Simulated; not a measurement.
# BeRu3: which structure is lowest, part 3 of 3

Which of 2 starting structures gives the lowest energy for BeRu3? Each is relaxed alike.

DFT PBE, scalar-relativistic, plane waves, PAW. The steps go on from the part before.

## 7. The relaxation (candidate B)

input.yaml

```yaml
crystal:
  lattice:
    - [3.7091230804, 0.0, 0.0]
    - [0.0, 3.7091230804, 0.0]
    - [0.0, 0.0, 3.7091230804]
  atoms:
    - { symbol: Be, position: [0.0, 0.0, 0.0] }
    - { symbol: Ru, position: [0.0, 0.5, 0.5] }
    - { symbol: Ru, position: [0.5, 0.0, 0.5] }
    - { symbol: Ru, position: [0.5, 0.5, 0.0] }
basis:
  ecutwfc: 420
kpoints:
  mp_grid: { grid: [12, 12, 12] }
hamiltonian:
  xc: pbe
scf:
  occupations: { method: gaussian, width: 0.1 }
output:
  forces: true
  stress: true
  eigenvalues: true
  write_density: true
  write_potential: true
  elf: true
  volumetric_format: npy
relax:
  adjacent_minimum: "off"
  f_tol: 0.01
  max_steps: 80
  cell: { stress_tol: 0.05 }
```

Command:

```bash
> dft run input.yaml --threads 1 --pin off --max-ram 2560MiB --backend cpu --events-out ev --progress --plain --runs-dir out
```

Log:

```text
Warning: RAYON_NUM_THREADS=1 ignored (pool sized by the plan → 1); use --threads N
Engine: dft, aarch64-unknown-linux-gnu
Pseudopotentials: kind: paw
Pseudopotential: Be, paw, valence charge 2, recommended cutoff 420 eV (normal), Be.paw
Pseudopotential: Ru, paw, valence charge 16, recommended cutoff 420 eV (normal), Ru.paw
Functional definition: PBE
  parameter kappa = 0.804
  parameter beta = 0.06672455060314922
  exchange = pbe_x(kappa = kappa, mu = beta*pi^2/3)
  correlation = pbe_c(beta = beta)
Crystal: 4 atoms, lattice volume = 51.029 Å³
Basis set: ecut = 420 eV, 1021 PW (Γ), exchange–correlation on 50×50×50 points (8 copies of the dense FFT grid, shifted against one another)
Bands: 30, of which v1, the nominal top of the filled ones, is band 25 counted from 1 (24 counted from 0)
Symmetry: 48 space group operations
Space group: Pm-3m (ITA 221), of the structure as read, at distance tolerance 3.7e-5 Å
k-points: 84 of 1728
Non-local potential: Be, projectors of the file, l = 0: 2, l = 1: 2, l = 2: 1
Non-local potential: Ru, projectors of the file, l = 0: 3, l = 1: 2, l = 2: 2, l = 3: 1
PAW form: soft (Blöchl's): semilocal exchange-correlation on the pseudo side does not see the compensation charge
PAW one-centre angular grid: Be, 110 points (default); XC on 64 Gauss nodes
PAW one-centre angular grid: Ru, 590 points (default); XC on 64 Gauss nodes
Initial density: superposition of atomic densities (neutral atoms: chi_scale 0, normalization atom), corrected by the library's trained network
Initial wavefunctions: pseudopotential atomic-orbital guess
Functional: x = pbe(κ = 0.804, μ = 0.2195149727645171), c = pbe(β = 0.06672455060314922)
SCF iter   1: F=—  HF=-17727.939376 eV  |F-HF|=—  |Δ(HF+E_count)|=         —  Δρ=5.00e-3  dr2=1.23e-2  ethr=1.77e-3  ⟨swp⟩=5.0  Hψ=10005  notcnv=0
preconditioner: auto → Kerker (q_TF=auto, 2.719 Å⁻¹)  [metal: Δε(μ)=0.026 eV  Ē_g=4.798 eV  σ=0.100 eV  W_gap=0.15  n_scr=18 (ndim 8)  ℏωp=26.5 eV  f_vac=0.000  D(μ)=4.58/eV (n_scr^D=56)]
SCF iter   2: F=—  HF=-17727.937517 eV  |F-HF|=—  |Δ(HF+E_count)|=   1.86e-3  Δρ=2.75e-3  dr2=4.27e-3  ethr=2.45e-5  ⟨swp⟩=2.0  Hψ=3525  notcnv=0
SCF iter   3: F=—  HF=-17727.936349 eV  |F-HF|=—  |Δ(HF+E_count)|=   1.17e-3  Δρ=6.30e-4  dr2=2.12e-4  ethr=8.54e-6  ⟨swp⟩=2.3  Hψ=3671  notcnv=0
SCF iter   4: F=—  HF=-17727.936283 eV  |F-HF|=—  |Δ(HF+E_count)|=   6.61e-5  Δρ=1.55e-4  dr2=6.65e-6  ethr=4.24e-7  ⟨swp⟩=2.0  Hψ=3623  notcnv=0
SCF iter   5: F=—  HF=-17727.936374 eV  |F-HF|=—  |Δ(HF+E_count)|=   9.07e-5  Δρ=3.95e-5  dr2=3.64e-7  ethr=1.33e-8  ⟨swp⟩=2.2  Hψ=3738  notcnv=0
SCF iter   6: F=-17727.936374 eV  HF=-17727.936374 eV  |F-HF|=3.46e-10  |Δ(HF+E_count)|=   1.23e-7  Δρ=5.30e-6  dr2=7.25e-9  ethr=2.00e-10  ⟨swp⟩=7.9  Hψ=15420  notcnv=0
SCF 1 converged in 6 iterations: F = -17727.936374 eV  dr2 = 7.25e-9
relax step   1: F+E_penalty+E_count = -17727.93637376 eV  Δ(F+E_penalty+E_count) = +0.000e0 eV  max|allowed force component| = 5.547e-29 eV/Å  Δτ_max = 0.0000 Å  P = +1.607 GPa  Ω = 51.029 Å³  (6 SCF iters, dr2 threshold 1.00e-7 eV, accepted)
Crystal: 4 atoms, lattice volume = 51.612 Å³
Initial density: handed on by an earlier stage of this run
Initial wavefunctions: those handed on with the density
iter 1 solved again at ethr=2.52e-6 eV; its pass at ethr=3.10e-3 eV (dr2=1.26e-3 eV) is discarded
SCF iter   1: F=—  HF=-17727.936989 eV  |F-HF|=—  |Δ(HF+E_count)|=         —  Δρ=1.19e-3  dr2=1.30e-3  ethr=2.52e-6  ⟨swp⟩=2.0  Hψ=11498  notcnv=0
preconditioner: auto → Kerker (q_TF=auto, 2.714 Å⁻¹)  [metal: Δε(μ)=0.018 eV  Ē_g=4.731 eV  σ=0.100 eV  W_gap=0.10  n_scr=18 (ndim 8)  ℏωp=26.4 eV  f_vac=0.000  D(μ)=4.69/eV (n_scr^D=56)]
SCF iter   2: F=—  HF=-17727.936745 eV  |F-HF|=—  |Δ(HF+E_count)|=   2.44e-4  Δρ=6.48e-4  dr2=4.08e-4  ethr=2.52e-6  ⟨swp⟩=1.6  Hψ=2676  notcnv=0
SCF iter   3: F=—  HF=-17727.936648 eV  |F-HF|=—  |Δ(HF+E_count)|=   9.66e-5  Δρ=1.26e-4  dr2=1.15e-5  ethr=8.16e-7  ⟨swp⟩=2.0  Hψ=3471  notcnv=0
SCF iter   4: F=—  HF=-17727.936759 eV  |F-HF|=—  |Δ(HF+E_count)|=   1.11e-4  Δρ=3.18e-5  dr2=6.92e-7  ethr=2.31e-8  ⟨swp⟩=2.3  Hψ=4080  notcnv=0
iter 5 did not close the SCF: its close was put off for the readings that it lacked (scf_convergence_deferred on its scf_iter line)
SCF iter   5: F=-17727.936759 eV  HF=-17727.936759 eV  |F-HF|=2.59e-8  |Δ(HF+E_count)|=   1.43e-7  Δρ=8.81e-6  dr2=3.98e-8  ethr=1.38e-9  ⟨swp⟩=2.0  Hψ=3597  notcnv=0
SCF iter   6: F=-17727.936759 eV  HF=-17727.936759 eV  |F-HF|=1.07e-9  |Δ(HF+E_count)|=   8.52e-9  Δρ=1.87e-6  dr2=1.82e-9  ethr=7.96e-11  ⟨swp⟩=4.8  Hψ=14402  notcnv=0
SCF 2 converged in 6 iterations: F = -17727.936759 eV  dr2 = 1.82e-9
relax step   2: F+E_penalty+E_count = -17727.93675931 eV  Δ(F+E_penalty+E_count) = -3.856e-4 eV  max|allowed force component| = 1.555e-29 eV/Å  Δτ_max = 0.0000 Å  P = -1.229 GPa  Ω = 51.612 Å³  energy of the carried Pulay correction = -2.465e-4 eV  (6 SCF iters, dr2 threshold 4.00e-7 eV, accepted)
Crystal: 4 atoms, lattice volume = 51.357 Å³
iter 1 solved again at ethr=4.82e-7 eV; its pass at ethr=3.10e-3 eV (dr2=2.41e-4 eV) is discarded
SCF iter   1: F=—  HF=-17727.937819 eV  |F-HF|=—  |Δ(HF+E_count)|=         —  Δρ=5.22e-4  dr2=2.45e-4  ethr=4.82e-7  ⟨swp⟩=2.1  Hψ=11118  notcnv=0
preconditioner: auto → Kerker (q_TF=auto, 2.716 Å⁻¹)  [metal: Δε(μ)=0.018 eV  Ē_g=4.762 eV  σ=0.100 eV  W_gap=0.10  n_scr=18 (ndim 8)  ℏωp=26.4 eV  f_vac=0.000  D(μ)=4.66/eV (n_scr^D=56)]
SCF iter   2: F=—  HF=-17727.937877 eV  |F-HF|=—  |Δ(HF+E_count)|=   5.83e-5  Δρ=2.77e-4  dr2=7.28e-5  ethr=4.82e-7  ⟨swp⟩=1.8  Hψ=2694  notcnv=0
SCF iter   3: F=—  HF=-17727.937859 eV  |F-HF|=—  |Δ(HF+E_count)|=   1.82e-5  Δρ=5.38e-5  dr2=2.94e-6  ethr=1.46e-7  ⟨swp⟩=2.0  Hψ=3386  notcnv=0
iter 4 did not close the SCF: its close was put off for the readings that it lacked (scf_convergence_deferred on its scf_iter line)
SCF iter   4: F=-17727.937858 eV  HF=-17727.937858 eV  |F-HF|=3.90e-8  |Δ(HF+E_count)|=   1.02e-6  Δρ=1.13e-5  dr2=7.37e-8  ethr=5.89e-9  ⟨swp⟩=2.0  Hψ=3378  notcnv=0
iter 5 did not close the SCF: its close was put off for the readings that it lacked (scf_convergence_deferred on its scf_iter line)
SCF iter   5: F=-17727.937858 eV  HF=-17727.937858 eV  |F-HF|=2.55e-11  |Δ(HF+E_count)|=   1.91e-8  Δρ=1.75e-6  dr2=8.75e-10  ethr=1.47e-10  ⟨swp⟩=2.0  Hψ=3456  notcnv=0
SCF iter   6: F=-17727.937858 eV  HF=-17727.937858 eV  |F-HF|=8.37e-11  |Δ(HF+E_count)|=  4.37e-11  Δρ=5.26e-7  dr2=1.36e-10  ethr=1.75e-12  ⟨swp⟩=4.2  Hψ=13286  notcnv=0
SCF 3 converged in 6 iterations: F = -17727.937858 eV  dr2 = 1.36e-10
relax step   3: F+E_penalty+E_count = -17727.93785776 eV  Δ(F+E_penalty+E_count) = -1.098e-3 eV  max|allowed force component| = 3.780e-29 eV/Å  Δτ_max = 0.0000 Å  P = -0.014 GPa  Ω = 51.357 Å³  energy of the carried Pulay correction = -1.393e-4 eV  (6 SCF iters, dr2 threshold 4.00e-7 eV, accepted)
Initial wavefunctions: pseudopotential atomic-orbital guess (no wavefunctions were taken with the density)
iter 1 solved again at ethr=8.94e-8 eV; its pass at ethr=3.10e-3 eV (dr2=4.47e-5 eV) is discarded
SCF iter   1: F=—  HF=-17727.937887 eV  |F-HF|=—  |Δ(HF+E_count)|=         —  Δρ=1.82e-5  dr2=2.86e-8  ethr=8.94e-8  ⟨swp⟩=3.0  Hψ=16900  notcnv=0
preconditioner: auto → Kerker (q_TF=auto, 2.716 Å⁻¹)  [metal: Δε(μ)=0.018 eV  Ē_g=4.761 eV  σ=0.100 eV  W_gap=0.10  n_scr=18 (ndim 8)  ℏωp=26.4 eV  f_vac=0.000  D(μ)=4.66/eV (n_scr^D=56)]
SCF iter   2: F=—  HF=-17727.937993 eV  |F-HF|=—  |Δ(HF+E_count)|=   1.06e-4  Δρ=9.45e-6  dr2=7.17e-9  ethr=5.71e-11  ⟨swp⟩=2.2  Hψ=4657  notcnv=0
SCF iter   3: F=—  HF=-17727.937993 eV  |F-HF|=—  |Δ(HF+E_count)|=   3.14e-9  Δρ=1.71e-6  dr2=3.40e-10  ethr=1.43e-11  ⟨swp⟩=2.8  Hψ=4640  notcnv=0
iter 4 did not close the SCF: its close was put off for the readings that it lacked (scf_convergence_deferred on its scf_iter line)
SCF iter   4: F=-17727.937993 eV  HF=-17727.937993 eV  |F-HF|=7.28e-12  |Δ(HF+E_count)|=  6.55e-11  Δρ=4.94e-7  dr2=3.36e-11  ethr=1.00e-12  ⟨swp⟩=1.0  Hψ=2520  notcnv=0
iter 5 did not close the SCF: its close was put off for the readings that it lacked (scf_convergence_deferred on its scf_iter line)
SCF iter   5: F=-17727.937993 eV  HF=-17727.937993 eV  |F-HF|=7.28e-12  |Δ(HF+E_count)|=    0.00e0  Δρ=8.02e-8  dr2=6.42e-13  ethr=1.00e-12  ⟨swp⟩=1.0  Hψ=2520  notcnv=0
iter 6 did not close the SCF: its close was put off for the readings that it lacked (scf_convergence_deferred on its scf_iter line)
SCF iter   6: F=-17727.937993 eV  HF=-17727.937993 eV  |F-HF|=0.00e0  |Δ(HF+E_count)|=    0.00e0  Δρ=1.16e-8  dr2=2.33e-14  ethr=1.00e-12  ⟨swp⟩=1.0  Hψ=2520  notcnv=0
iter 7 did not close the SCF: its close was put off for the readings that it lacked (scf_convergence_deferred on its scf_iter line)
SCF iter   7: F=-17727.937993 eV  HF=-17727.937993 eV  |F-HF|=3.64e-12  |Δ(HF+E_count)|=  3.64e-12  Δρ=1.79e-9  dr2=1.48e-15  ethr=1.00e-12  ⟨swp⟩=1.0  Hψ=2520  notcnv=0
SCF iter   8: F=-17727.937993 eV  HF=-17727.937993 eV  |F-HF|=7.28e-12  |Δ(HF+E_count)|=  3.64e-12  Δρ=9.55e-10  dr2=1.97e-16  ethr=1.00e-12  ⟨swp⟩=2.0  Hψ=7459  notcnv=0
SCF 4 converged in 8 iterations: F = -17727.937993 eV  dr2 = 1.97e-16
relax step   4: F+E_penalty+E_count = -17727.93799264 eV  Δ(F+E_penalty+E_count) = -1.349e-4 eV  max|allowed force component| = 1.755e-29 eV/Å  Δτ_max = 0.0000 Å  P = -0.018 GPa  Ω = 51.357 Å³  stress off target by 1.79e-2 GPa  SCF on the basis re-selected at this cell (its energy is not comparable with the rows above)  (8 SCF iters)
basis re-selected at this cell: Δ(F+E_penalty+E_count) = -1.349e-4 eV, ΔP = -0.004 GPa vs the last step (what re-selecting the basis moved, of the pressure what is left beyond the Pulay correction that the steps carried, after the strain that the cell walked since its last selection, with what the two solves' SCF thresholds leave and, on support functions, any second-order correction that the steps lacked; it is no measure of the basis error at this ecutwfc). This SCF's stress stands 1.79e-2 GPa from its target on what of the cell is left free (relax.cell.stress_tol is 5.00e-2 GPa) and its largest allowed force component is 1.76e-29 eV/Å (relax.f_tol is 1.00e-2 eV/Å): within both
SCF converged after 8 iterations
Free energy (F): -17727.937993 eV
Harris-Foulkes:  -17727.937993 eV  (|F-HF|=7.28e-12)
Internal energy: -17727.914685 eV  (E = F + TS)
E sigma→0 (E₀):  -17727.926339 eV
Entropy (-TS):   -0.023308 eV (-5.827 meV/atom)
Fermi energy:    19.675146 eV
--- Per-component energies (eV) ---
  E_band       = -302.567436
  E_kinetic    = 1564.496139
  E_local      = -4708.321367  (includes V_loc(G=0)·N_el)
  E_nonlocal   = 1036.869917
  E_hartree    = 1605.085542
  E_xc         = -590.395586
  E_vxc        = -737.116473  (∫ρ·V_xc dr)
  E_paw        = -10443.197649  (= ΣΔE_a)
  E_vpaw       = -668.666183  (= ΣTr[D̂ρ^β])
  E_aug_tail   = -0.000554  (compensation charges beyond the density's cutoff)
  E_ewald      = -6192.451126
  E_smearing   = -0.023308  (= −TS)
  E_closure    = -0.000000  (closes the sum)
  Σ components = -17727.937993   (vs F -17727.937993, Δ=0.00e0)
--- Forces (eV/Å), atoms counted from 1 ---
  atom   1  Be     0.00000000    -0.00000000     0.00000000
  atom   2  Ru     0.00000000    -0.00000000    -0.00000000
  atom   3  Ru    -0.00000000    -0.00000000     0.00000000
  atom   4  Ru     0.00000000     0.00000000    -0.00000000
  max |Σ_I F_I| component: 1.39e-29 eV/Å
--- Stress (GPa, compression-positive) ---
       -0.017897      -0.000000       0.000000
       -0.000000      -0.017897      -0.000000
        0.000000      -0.000000      -0.017897
  P = ⅓ Tr σ = -0.0179 GPa (-0.179 kbar)
--- Band table (eV; the first three rows and the last of 84) ---
  k-point 0: bands = ["-53.1890", "-52.9616", "-52.9616", "-23.5297", "-23.5297", "-23.5297", "-22.9472", "-22.9472", "-22.9472", "-22.6802", "-22.6802", "-22.6802", "11.3885", "12.7989", "14.6163", "14.6163", "14.6163", "14.9773", "14.9773", "18.9409", "18.9409", "18.9409", "20.5437", "20.5437", "21.2131", "21.2131", "21.2131", "21.8052", "22.3489", "22.3489"]
  k-point 1: bands = ["-53.1856", "-52.9650", "-52.9615", "-23.5217", "-23.5217", "-23.5167", "-22.9498", "-22.9498", "-22.9483", "-22.6963", "-22.6863", "-22.6863", "11.4788", "12.8732", "14.6436", "14.6710", "14.6710", "14.9649", "15.0628", "18.7895", "18.7895", "18.8873", "20.3671", "20.5468", "21.0928", "21.1222", "21.1222", "21.7067", "22.3492", "22.5308"]
  k-point 2: bands = ["-53.1757", "-52.9750", "-52.9614", "-23.4986", "-23.4986", "-23.4784", "-22.9583", "-22.9583", "-22.9512", "-22.7431", "-22.7027", "-22.7027", "11.7425", "13.0890", "14.7213", "14.8302", "14.8302", "14.9223", "15.3124", "18.4492", "18.4492", "18.7386", "19.9128", "20.5504", "20.7228", "20.7684", "20.7684", "21.4241", "22.3500", "23.0974"]
  k-point 83: bands = ["-53.0360", "-53.0360", "-53.0360", "-23.8722", "-23.4039", "-23.4039", "-23.4039", "-22.7576", "-22.7576", "-22.6585", "-22.6585", "-22.6585", "12.9479", "14.4853", "14.4853", "14.4853", "17.0425", "17.0425", "17.0425", "18.7708", "18.7708", "18.7708", "18.8794", "18.8794", "18.8794", "19.7475", "19.7475", "20.9924", "21.8120", "21.8120"]
--- Relaxed structure (3 steps of the walk, 3 accepted, 1 SCFs on fresh bases) ---
  F+E_penalty+E_count = -17727.93799264 eV   max|allowed force component| = 1.755e-29 eV/Å   (the final SCF, on the basis selected at the relaxed cell)
  cell:  # Å, volume = 51.3573 Å³
    - [3.7170688999955406, -1.925929944387236e-34, -1.2839532962581572e-34]
    - [-6.419766481290786e-35, 3.7170688999955406, -1.6049416203226965e-35]
    - [0.0, -1.6049416203226965e-35, 3.7170688999955406]
  atoms:
    - { symbol: Be, position: [3.245258216405105e-36, 4.901692097795106e-37, 2.7043818470254433e-37] }
    - { symbol: Ru, position: [-1.0817527388119901e-36, 0.5, 0.5] }
    - { symbol: Ru, position: [0.5, 4.901692097736099e-37, 0.5] }
    - { symbol: Ru, position: [0.5, 0.5, 0.0] }
```

It took 33 s on 1 thread of Arm Neoverse V1, shared host; peak memory 0.39 GiB.

The steps of the relaxation:

| step | E - E(step 1) (eV/cell) | largest force component (eV/Å) | pressure (GPa) | volume (Å³) |
| --- | --- | --- | --- | --- |
| 1 | 0.0000 | 0.0000 | 1.61 | 51.03 |
| 2 | -0.0004 | 0.0000 | -1.23 | 51.61 |
| 3 | -0.0015 | 0.0000 | -0.01 | 51.36 |
| 4 | -0.0016 | 0.0000 | -0.02 | 51.36 |

Step 1 is the start. Step 4 repeats the geometry before it on a plane-wave basis chosen anew for that cell, so its energy need not be comparable with the rows above.

|  | before | after | change |
| --- | --- | --- | --- |
| a (Å) | 3.709 | 3.717 | +0.2 % |
| b (Å) | 3.709 | 3.717 | +0.2 % |
| c (Å) | 3.709 | 3.717 | +0.2 % |
| volume (Å³/atom) | 12.76 | 12.84 | +0.6 % |
| shortest distance (Å) | 2.623 | 2.628 | +0.2 % |
| space group (0.01 Å) | Pm-3m | Pm-3m | same |

Forces and stress were held to the start's 48 operations: a distortion of lower symmetry was not tested.

Density in a lattice plane of the grid's cell (edges 3.72 and 3.72 Å, at 0.000 of the third edge), which holds Be and Ru.

Ten even steps from ' ' (0.04 e/Å³) to '@' (10.02 e/Å³):
```
                                                
                                                
                                                
                                                
                                                
                  ....::::::....                
                ..::==++++++==::..              
              ..::==**##%%##**==::..            
              ::--**%%@@@@@@%%**--::            
              ::==**%%@@@@@@%%**==::            
              ::--**%%@@@@@@%%**--::            
              ..::==**##%%##**==::..            
                ..::==++++++==::..              
                  ....::::::....                
                                                
                                                
                                                
                                                
                                                
                                                
```
Columns run along the first of these edges and rows up along the second, over one cell in 24 and 20 even steps from the bottom left corner. Atoms in the plane (fractional): Be at (0.00, 0.00), Ru at (0.50, 0.50).

ELF in the same plane.

Ten even steps from ' ' (0.00) to '@' (0.66):
```
      ..--++**++++====------====++++**++--..    
    ..::==****++++==----------==++++****==::..  
::::--++******++==--------------==++******++--::
==++++******++==------------------==++******++++
++********++==------====++====------==++********
++++++++++==----==++####%%####++==----==++++++++
++========----==**%%@@@@@@@@@@%%**==----========
======------==**%%@@@@@@%%@@@@@@%%**==------====
------------==##@@@@%%**++**%%@@@@##==----------
------------++##@@@@%%==--==%%@@@@##++----------
------------==##@@@@%%**++**%%@@@@##==----------
======------==**%%@@@@@@%%@@@@@@%%**==------====
++========----==**%%@@@@@@@@@@%%**==----========
++++++++++==----==++####%%####++==----==++++++++
++********++==------====++====------==++********
==++++******++==------------------==++******++++
::::--++******++==--------------==++******++--::
    ..::==****++++==----------==++++****==::..  
      ..--++**++++====------====++++**++--..    
      ..::++++++++====------====++++++++::..    
```
Columns run along the first of these edges and rows up along the second, over one cell in 24 and 20 even steps from the bottom left corner. Atoms in the plane (fractional): Be at (0.00, 0.00), Ru at (0.50, 0.50).

Both are smooth fields of the valence electrons: close to the nuclei they are not physical.

Maxima of ELF outside the ion cores: 0.49 beside Be, off the lines to its neighbours, 1.0 Å from Be.

## 8. Changed: ecutwfc 250 eV, scf.algorithm direct_min

input.yaml

```yaml
crystal:
  lattice:
    - [3.7170689, 0.0, 0.0]
    - [0.0, 3.7170689, 0.0]
    - [0.0, 0.0, 3.7170689]
  atoms:
    - { symbol: Be, position: [0.0, 0.0, 0.0] }
    - { symbol: Ru, position: [0.0, 0.5, 0.5] }
    - { symbol: Ru, position: [0.5, 0.0, 0.5] }
    - { symbol: Ru, position: [0.5, 0.5, 0.0] }
basis:
  ecutwfc: "250 eV"
kpoints:
  mp_grid: { grid: [12, 12, 12] }
hamiltonian:
  xc: pbe
scf:
  occupations: { method: gaussian, width: 0.1 }
  algorithm: direct_min
output:
  forces: true
  eigenvalues: true
  stress: true
```

Command:

```bash
> dft run input.yaml --threads 1 --pin off --max-ram 2560MiB --backend cpu --events-out ev --progress --plain --runs-dir out
```

Log (excerpt; [...] marks lines left out):

```text
Warning: basis.ecutwfc = 250 eV is below the records' recommended 420 eV, and the density's cutoff is lower with it unless basis.ecutrho_ratio is high enough to keep the records' density cutoff: compare with a run at a higher cutoff
Warning: RAYON_NUM_THREADS=1 ignored (pool sized by the plan → 1); use --threads N
[...]
[... 4 set-up lines as earlier in the session ...]
[...]
E sigma→0 (E₀):  -17723.584931 eV
Entropy (-TS):   -0.022838 eV (-5.709 meV/atom)
Fermi energy:    19.685109 eV
[...]
--- Forces (eV/Å), atoms counted from 1 ---
  atom   1  Be    -0.00000000    -0.00000000     0.00000000
  atom   2  Ru     0.00000000     0.00000000     0.00000000
  atom   3  Ru     0.00000000    -0.00000000     0.00000000
  atom   4  Ru     0.00000000    -0.00000000     0.00000000
[...]
--- Stress (GPa, compression-positive) ---
        8.541259       0.000000       0.000000
        0.000000       8.541259       0.000000
        0.000000       0.000000       8.541259
  P = ⅓ Tr σ = 8.5413 GPa (85.413 kbar)
--- Band table (eV; the first three rows and the last of 84) ---
[...]
```

Run time: 17 s. Hardware: 1 thread of Arm Neoverse V1, shared host; peak memory 0.47 GiB.

```tsv
run	ending	energy change	pressure (GPa)	gap (eV)	force (eV/Å)	cycles	time
step 7	converged	0	0.0	0.00	0.00	-	33 s
variant	converged	+1.09 eV/atom	8.5	0.00	0.00	6	17 s
```

Changing the cutoff and solver moves the energy by +1.09 eV/atom, and the pressure goes from 0.0 to 8.5 GPa. The lower cutoff gives the higher energy: the smaller basis describes the state less well. The log warns that the cutoff is under what these potentials recommend, so the shift is basis error. The variant is not converged in its settings.

## 9. What came out

This closing draws on all 3 parts.

Formation energies count from the elements, computed with the same settings in runs not shown here.

| candidate | start | space group at the end | atoms | volume (Å³/atom) | energy above the lowest (meV/atom) | gap on the mesh (eV) | formation energy (eV/atom) |
| --- | --- | --- | --- | --- | --- | --- | --- |
| A | structure listed in a database for this formula (I4/mmm, No. 139) | I4/mmm | 4 | 12.78 | 0.0 | 0.00 | +0.105 |
| B | Cu3Au (L1_2) type (Pm-3m, No. 221) | Pm-3m | 4 | 12.84 | 122.1 | 0.00 | +0.227 |

What this shows: The lowest is A, in I4/mmm; B follows 122 meV/atom higher. Other structures, not tried here, may lie lower. The lowest formation energy here, +0.11 eV/atom, is positive, so the elements lie lower than the structures tried; another structure of the compound can lie lower.
